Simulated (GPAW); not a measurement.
# HfB (Fm-3m) in GPAW: notebook

Aim: see how the results for HfB move with the level of theory and the settings. Levels: LDA+U, PBEsol, PBEsol+D3, PBEsol+D3(BJ), PBEsol+D3(BJ)+ATM. Tasks: single point, relaxation of cell and atoms.

All numbers are computed with GPAW 26.7.0; they aren't measurements. Logs are shortened: lines on timing, memory, paths and dates and some standing lists are left out, and cuts for length are marked. The log counts tension as positive stress, the text compression.

## Step 1: Starting point

Symmetry: Fm-3m, No. 225, cubic system. The conventional cell has a = 4.620 Å, b = 4.620 Å, c = 4.620 Å, α = 90.00°, β = 90.00°, γ = 90.00°. Hf (site symmetry m-3m) has 6 B at 2.31 Å as nearest neighbours. Around B (site symmetry m-3m) lie 6 Hf at 2.31 Å.

## Step 2: Single point, LDA+U

The input, run.py:

```python
from ase.dft.bandgap import bandgap
from ase.io import read, write
from ase.units import GPa
from gpaw import GPAW, PW

atoms = read('HfB.xyz')

calc = GPAW(mode=PW(550),
            xc='LDA',
            kpts={'size': (8, 8, 8), 'gamma': True},
            occupations={'name': 'fermi-dirac', 'width': 0.05},
            setups={'Hf': ':d,4.5'},
            nbands=17,
            maxiter=120,
            txt='gpaw.txt')
atoms.calc = calc
energy = atoms.get_potential_energy()
forces = atoms.get_forces()
stress = atoms.get_stress()
calc.write('gs.gpw')
write('result.traj', atoms)
print(f'Energy: {energy:.6f} eV')
print('Forces (eV/A):')
print(forces.round(4))
print('Stress (GPa):', (stress / GPa).round(3))
print('Fermi level:', round(calc.get_fermi_level(), 4), 'eV')
print(f'Gap: {bandgap(calc)[0]:.4f} eV, direct: {bandgap(calc, direct=True)[0]:.4f} eV')
```

The input, HfB.xyz:

```xyz
2
Lattice="0.0000000000 2.3100000000 2.3100000000 2.3100000000 0.0000000000 2.3100000000 2.3100000000 2.3100000000 0.0000000000" Properties=species:S:1:pos:R:3 pbc="T T T"
Hf     2.3100000000      2.3100000000      2.3100000000
B      0.0000000000      0.0000000000      0.0000000000
```

Potentials or basis: the program's PAW data sets (release 1.2.1) made for this functional, pw.

Run with:

```sh
$ OMP_NUM_THREADS=1 python run.py
```

gpaw.txt:

```text
__  _  _
 | _ |_)|_||  |
 |__||  | ||/\| - 26.7.0

Input parameters:
  mode=PW(ecut=550.0),
  kpts=MonkhorstPack(size=(8, 8, 8), gamma=True),
  maxiter=120,
  nbands=17,
  occupations=Occupations(name='fermi-dirac', width=0.05),
  setups={'Hf': ':d,4.5'},
  xc=XC(name='LDA')

Diagonalizing LCAO Hamiltonian
Converting LCAO to pw mode

               Hf

       B

Atoms  # Å, Bohr magnetons
|   | symbol |        x |        y |        z |    initial magnetic moments |
|---|--------|----------|----------|----------|-----------------------------|
| 0 |     Hf | 2.310000 | 2.310000 | 2.310000 | ( 0.0000,  0.0000,  0.0000) |
| 1 |      B | 0.000000 | 0.000000 | 0.000000 | ( 0.0000,  0.0000,  0.0000) |

Unit cell  # Å
| periodic |        x |        y |        z |  lengths |    angles |
|----------|----------|----------|----------|----------|-----------|
|      yes | 0.000000 | 2.310000 | 2.310000 | 3.266833 | 60.000000 |
|      yes | 2.310000 | 0.000000 | 2.310000 | 3.266833 | 60.000000 |
|      yes | 2.310000 | 2.310000 | 0.000000 | 3.266833 | 60.000000 |

Number of symmetries: 48
Symmetry operations  # r_c * U_cc + t_c -> r_c
|    | kind |            matrix            |
|----|------|------------------------------|
|  0 |  σ   |  1, 0, 0,  1, 0,-1,  1,-1, 0 |
|  1 |  C2  |  1, 0, 0,  1,-1, 0,  1, 0,-1 |
|  2 |  E   |  1, 0, 0,  0, 1, 0,  0, 0, 1 |
|  3 |  σ   |  1, 0, 0,  0, 0, 1,  0, 1, 0 |
|  4 |  C4  |  1, 0,-1,  1, 0, 0,  1,-1, 0 |
|  5 |  S6  |  1, 0,-1,  1,-1, 0,  1, 0, 0 |
|  6 |  σ   |  1, 0,-1,  0, 1,-1,  0, 0,-1 |
|  7 |  C3  |  1, 0,-1,  0, 0,-1,  0, 1,-1 |
|  8 |  S6  |  1,-1, 0,  1, 0, 0,  1, 0,-1 |
|  9 |  C4  |  1,-1, 0,  1, 0,-1,  1, 0, 0 |
| 10 |  C3  |  1,-1, 0,  0,-1, 1,  0,-1, 0 |
| 11 |  σ   |  1,-1, 0,  0,-1, 0,  0,-1, 1 |
| 12 |  σ   |  0, 1, 0,  1, 0, 0,  0, 0, 1 |
| 13 |  C4  |  0, 1, 0,  0, 1,-1, -1, 1, 0 |
| 14 |  C3  |  0, 1, 0,  0, 0, 1,  1, 0, 0 |
| 15 |  S6  |  0, 1, 0, -1, 1, 0,  0, 1,-1 |
| 16 |  C2  |  0, 1,-1,  1, 0,-1,  0, 0,-1 |
| 17 |  σ   |  0, 1,-1,  0, 1, 0, -1, 1, 0 |
| 18 |  S4  |  0, 1,-1,  0, 0,-1,  1, 0,-1 |
| 19 |  C4  |  0, 1,-1, -1, 1, 0,  0, 1, 0 |
| 20 |  C3  |  0, 0, 1,  1, 0, 0,  0, 1, 0 |
| 21 |  σ   |  0, 0, 1,  0, 1, 0,  1, 0, 0 |
| 22 |  S6  |  0, 0, 1,  0,-1, 1, -1, 0, 1 |
| 23 |  C4  |  0, 0, 1, -1, 0, 1,  0,-1, 1 |
| 24 |  S4  |  0, 0,-1,  1, 0,-1,  0, 1,-1 |
| 25 |  C3  |  0, 0,-1,  0, 1,-1,  1, 0,-1 |
| 26 |  C2  |  0, 0,-1,  0,-1, 0, -1, 0, 0 |
| 27 |  S6  |  0, 0,-1, -1, 0, 0,  0,-1, 0 |
| 28 |  S4  |  0,-1, 1,  1,-1, 0,  0,-1, 0 |
| 29 |  C4  |  0,-1, 1,  0, 0, 1, -1, 0, 1 |
| 30 |  C2  |  0,-1, 1,  0,-1, 0,  1,-1, 0 |
| 31 |  σ   |  0,-1, 1, -1, 0, 1,  0, 0, 1 |
| 32 |  C3  |  0,-1, 0,  1,-1, 0,  0,-1, 1 |
| 33 |  S6  |  0,-1, 0,  0, 0,-1, -1, 0, 0 |
| 34 |  S4  |  0,-1, 0,  0,-1, 1,  1,-1, 0 |
| 35 |  C2  |  0,-1, 0, -1, 0, 0,  0, 0,-1 |
| 36 |  C2  | -1, 1, 0,  0, 1, 0,  0, 1,-1 |
| 37 |  S6  | -1, 1, 0,  0, 1,-1,  0, 1, 0 |
| 38 |  S4  | -1, 1, 0, -1, 0, 1, -1, 0, 0 |
| 39 |  C3  | -1, 1, 0, -1, 0, 0, -1, 0, 1 |
| 40 |  S6  | -1, 0, 1,  0, 0, 1,  0,-1, 1 |
| 41 |  C2  | -1, 0, 1,  0,-1, 1,  0, 0, 1 |
| 42 |  C3  | -1, 0, 1, -1, 1, 0, -1, 0, 0 |
| 43 |  S4  | -1, 0, 1, -1, 0, 0, -1, 1, 0 |
| 44 |  C2  | -1, 0, 0,  0, 0,-1,  0,-1, 0 |
[... 70 lines left out ...]
    |   5s |  2.000 |     -66.988 |    1.397 |
    |   6s |  2.000 |      -5.250 |    1.397 |
    |   5p |  6.000 |     -35.740 |    1.307 |
    |   6p |  0.000 |      -1.470 |    1.307 |
    |   5d |  2.000 |      -2.880 |    1.334 |
    |    d |        |      24.331 |    1.334 |

    Using partial waves for Hf as LCAO basis

  B:
    name:    Boron
    Z:       5.0
    valence: 3
    core:    2
    charge:  0.0  # [|e|]
    compensation charges:
      type: gauss
      rc: 0.20  # [Å]
      lmax: 2
    cutoffs:
      filter: 1.14  # [Å]
      core: 1.42  # [Å]
    projectors
    | kind |    occ | energy [eV] | rcut [Å] |
    |------|--------|-------------|----------|
    |   2s |  2.000 |      -9.383 |    0.635 |
    |   2p |  1.000 |      -3.714 |    0.635 |
    |    s |        |      17.828 |    0.635 |
    |    p |        |      23.498 |    0.635 |
    |    d |        |       0.000 |    0.635 |

    Using partial waves for B as LCAO basis

Reference energy: -410303.942772  # eV

eigensolver:
  PPCG
  Converge bands: occupied
  niter=2

density mixing:
  MSR1-Mixer
  Pratt-step length: 0.05
  Maximum mixing coefficient: 0.75
  Old densities: 10
  SVD Regularization: 0.005
  Good broyden scale: 1.0
  Trust region scale: 1.0
  Backstep threshold: 4.0
  History deletion threshold: 6.0
  Fourier metric: weight=20.0, sigma=0.015

occupation numbers:
  Fermi-Dirac:
    width: 0.0500  # eV

poisson solver:
  ecut: 4400.0  # eV

xc functional:
  name: None

convergence criteria:
- Maximum [total energy] change in last 3 cyles: 0.0005 eV / valence electron
- Maximum integral of absolute [dens]ity change: 0.0001 electrons / valence electron
- Maximum integral of absolute [eigenst]ate change: 4e-08 eV^2 / valence electron
maximum number of iterations: 120

SCF iterations
|iter     | |      energy | eigst |  dens |
|---------|-|-------------|-------|-------|
|iter:   1| |  -13.856998 | -0.27 |       |
|iter:   2| |  -13.502286 | -2.52 | -0.86 |
|iter:   3| |  -12.348117 | -1.45 | -0.91 |
|iter:   4| |  -12.408656 | -3.31 | -1.72 |
|iter:   5| |  -12.444295 | -3.10 | -2.00 |
|iter:   6| |  -12.445791 | -4.36 | -2.69 |
|iter:   7| |  -12.446136c| -5.26 | -3.19 |
|iter:   8| |  -12.446144c| -6.59 | -4.01c|
|iter:   9| |  -12.446144c| -7.50c| -4.78c|

Converged in 9 steps
Energy contributions relative to reference atoms: (reference = -410303.942772)

Energy contributions:
  Kinetic:          35.085689
  Coulomb:         -30.961686
  Zero:             -0.431486
  External:          0.000000
  Xc:              -16.133216
  Entropy:          -0.010888
  Spinorbit:         0.000000
  ----------------------------
  Free energy:     -12.451588
  Extrapolated:    -12.446144

dipole moment: (-7.116383, -7.116383, -7.116383)  # |e|*Ang

Fermi level: 10.729
Eigenvalues  # (at kpt = [0.000, 0.000, 0.000])
| band index |      eig [eV] | occ [0-2] |
|------------|---------------|-----------|
|          0 |       -49.976 |     2.000 |
|          1 |       -18.657 |     2.000 |
|          2 |       -18.657 |     2.000 |
|          3 |       -18.657 |     2.000 |
|          4 |         0.817 |     2.000 |
|          5 |        13.732 |     0.000 |
|          6 |        13.732 |     0.000 |
|          7 |        13.732 |     0.000 |
|          8 |        14.463 |     0.000 |
|          9 |        14.463 |     0.000 |
|         10 |        14.463 |     0.000 |
|         11 |        14.865 |     0.000 |
|         12 |        14.865 |     0.000 |
|        ... |               |           |
|         16 |        37.310 |     0.000 |

No gap
No difference between direct/indirect transitions

Forces  # eV/Ang
|       x |        y |        z |
|---------|----------|----------|
| 0.00000 | -0.00000 | -0.00000 |  # Hf   0
| 0.00000 |  0.00000 |  0.00000 |  # B    1

Stress tensor  # eV/Ang^3
|         x |         y |         z |
|-----------|-----------|-----------|
| -0.228897 |  0.000000 | -0.000000 |
|  0.000000 | -0.228897 |  0.000000 |
| -0.000000 |  0.000000 | -0.228897 |

# Writing to gs.gpw (mode='')
```

Run time: 7.5 s. Hardware: 1 thread of Arm Neoverse V2, shared host; peak memory 0.14 GiB.

The run converged, but some of its settings lie outside the range that counts as converged, so its numbers aren't taken as properties of the crystal.

Results:

| Quantity | Value |
| --- | --- |
| Free energy | -12.4516 eV |
| Pressure | 36.7 GPa |
| Band gap on the k mesh | none (metal or under the smearing width) |

Caveat: the cutoff is short for stress and forces, so pressures can be off by a GPa or more; the pressure on the cell as given is tens of GPa; U without spin polarisation on a metal has little footing; the U is typed as a test and isn't derived for this compound.

## Step 3: Relaxation of cell and atoms, PBEsol

The input, run.py:

```python
from ase import Atoms
from ase.filters import FrechetCellFilter
from ase.io import write
from ase.optimize import BFGS
from gpaw import GPAW, PW, setup_paths

setup_paths.insert(0, '.')

atoms = Atoms(['Hf', 'B'],
              cell=[[0.0, 2.31, 2.31],
                    [2.31, 0.0, 2.31],
                    [2.31, 2.31, 0.0]],
              scaled_positions=[[0.5, 0.5, 0.5],
                                [0.0, 0.0, 0.0]],
              pbc=True)

calc = GPAW(mode=PW(800),
            xc='PBEsol',
            kpts={'size': (10, 10, 10), 'gamma': True},
            occupations={'name': 'fermi-dirac', 'width': 0.05},
            nbands=17,
            convergence={'density': 1e-05, 'forces': 0.0001},
            maxiter=150,
            txt='gpaw.txt')
atoms.calc = calc
opt = BFGS(FrechetCellFilter(atoms), trajectory='relax.traj', logfile='-')
done = opt.run(fmax=0.02, steps=60)
calc.write('gs.gpw')
write('result.traj', atoms)
print('Converged:', done)
print('Cell:', atoms.cell.cellpar().round(4))
print('Volume:', round(atoms.get_volume(), 4))
print(atoms.get_scaled_positions().round(5))
```

Potentials or basis: PAW data sets generated in the run's folder for this functional, pw.

Run with:

```sh
$ gpaw-setup -f PBEsol B Hf
$ OMP_NUM_THREADS=1 python run.py
```

gpaw.txt:

```text
__  _  _
 | _ |_)|_||  |
 |__||  | ||/\| - 26.7.0

Input parameters:
  mode=PW(ecut=800.0),
  convergence={'density': 1e-05, 'forces': 0.0001},
  kpts=MonkhorstPack(size=(10, 10, 10), gamma=True),
  maxiter=150,
  nbands=17,
  occupations=Occupations(name='fermi-dirac', width=0.05),
  xc=XC(name='PBEsol')

Diagonalizing LCAO Hamiltonian
Converting LCAO to pw mode

               Hf

       B

Atoms  # Å, Bohr magnetons
|   | symbol |        x |        y |        z |    initial magnetic moments |
|---|--------|----------|----------|----------|-----------------------------|
| 0 |     Hf | 2.310000 | 2.310000 | 2.310000 | ( 0.0000,  0.0000,  0.0000) |
| 1 |      B | 0.000000 | 0.000000 | 0.000000 | ( 0.0000,  0.0000,  0.0000) |

Unit cell  # Å
[... 807 lines left out ...]

Atoms  # Å, Bohr magnetons
|   | symbol |        x |        y |         z |    initial magnetic moments |
|---|--------|----------|----------|-----------|-----------------------------|
| 0 |     Hf | 2.398892 | 2.398892 |  2.398892 | ( 0.0000,  0.0000,  0.0000) |
| 1 |      B | 0.000000 | 0.000000 | -0.000000 | ( 0.0000,  0.0000,  0.0000) |

Unit cell  # Å
| periodic |        x |        y |        z |  lengths |    angles |
|----------|----------|----------|----------|----------|-----------|
|      yes | 0.000000 | 2.398892 | 2.398892 | 3.392546 | 60.000000 |
|      yes | 2.398892 | 0.000000 | 2.398892 | 3.392546 | 60.000000 |
|      yes | 2.398892 | 2.398892 | 0.000000 | 3.392546 | 60.000000 |

Number of symmetries: 48
Symmetry operations  # r_c * U_cc + t_c -> r_c
|    | kind |            matrix            |
|----|------|------------------------------|
|  0 |  σ   |  1, 0, 0,  1, 0,-1,  1,-1, 0 |
|  1 |  C2  |  1, 0, 0,  1,-1, 0,  1, 0,-1 |
|  2 |  E   |  1, 0, 0,  0, 1, 0,  0, 0, 1 |
|  3 |  σ   |  1, 0, 0,  0, 0, 1,  0, 1, 0 |
|  4 |  C4  |  1, 0,-1,  1, 0, 0,  1,-1, 0 |
|  5 |  S6  |  1, 0,-1,  1,-1, 0,  1, 0, 0 |
|  6 |  σ   |  1, 0,-1,  0, 1,-1,  0, 0,-1 |
|  7 |  C3  |  1, 0,-1,  0, 0,-1,  0, 1,-1 |
|  8 |  S6  |  1,-1, 0,  1, 0, 0,  1, 0,-1 |
[... 225 lines left out ...]
Stress tensor  # eV/Ang^3
|         x |         y |         z |
|-----------|-----------|-----------|
| -0.000516 | -0.000000 | -0.000000 |
| -0.000000 | -0.000516 |  0.000000 |
| -0.000000 |  0.000000 | -0.000516 |

Forces  # eV/Ang
|       x |        y |        z |
|---------|----------|----------|
| 0.00000 |  0.00000 | -0.00000 |  # Hf   0
| 0.00000 | -0.00000 | -0.00000 |  # B    1

# Writing to gs.gpw (mode='')
```

It took 71 s on 1 thread of Arm Neoverse V2, shared host; peak memory 0.25 GiB.

Results:

```yaml
Free_energy: -16.0122 eV
Relaxed_volume: 13.80 Å³/atom
Relaxed_cell: a = 3.393 Å, b = 3.393 Å, c = 3.393 Å, α = 60.00°, β = 60.00°, γ = 60.00°
Space_group_after_relaxing_to_0.05_Å: Fm-3m (No. 225)
Energy_gained_by_relaxing: 108.2 meV/atom
Ionic_steps: 4
Pressure_after_relaxing: 0.1 GPa
Band_gap_on_the_k_mesh: none (metal or under the smearing width)
```

Step by step:
```
step  energy change (eV)  largest force (eV/Å)  pressure (GPa)  volume (Å³)
   1              0.0000                0.0000           25.59        24.65
   2             -0.1328                0.0000           14.83        25.72
   3             -0.2156                0.0000            1.29        27.43
   4             -0.2164                0.0000            0.08        27.61
```

Final structure:
```yaml
crystal:
  lattice:
    - [0.00000, 2.39889, 2.39889]
    - [2.39889, 0.00000, 2.39889]
    - [2.39889, 2.39889, 0.00000]
  atoms:
    - { symbol: Hf, position: [0.50000, 0.50000, 0.50000] }
    - { symbol: B, position: [0.00000, 0.00000, 0.00000] }
```

Caveat: the real-space grid changes only in steps as the cell moves. The run has no spin-orbit coupling, so splittings on Hf are missing.

(Part 1 of 2 ends here.)
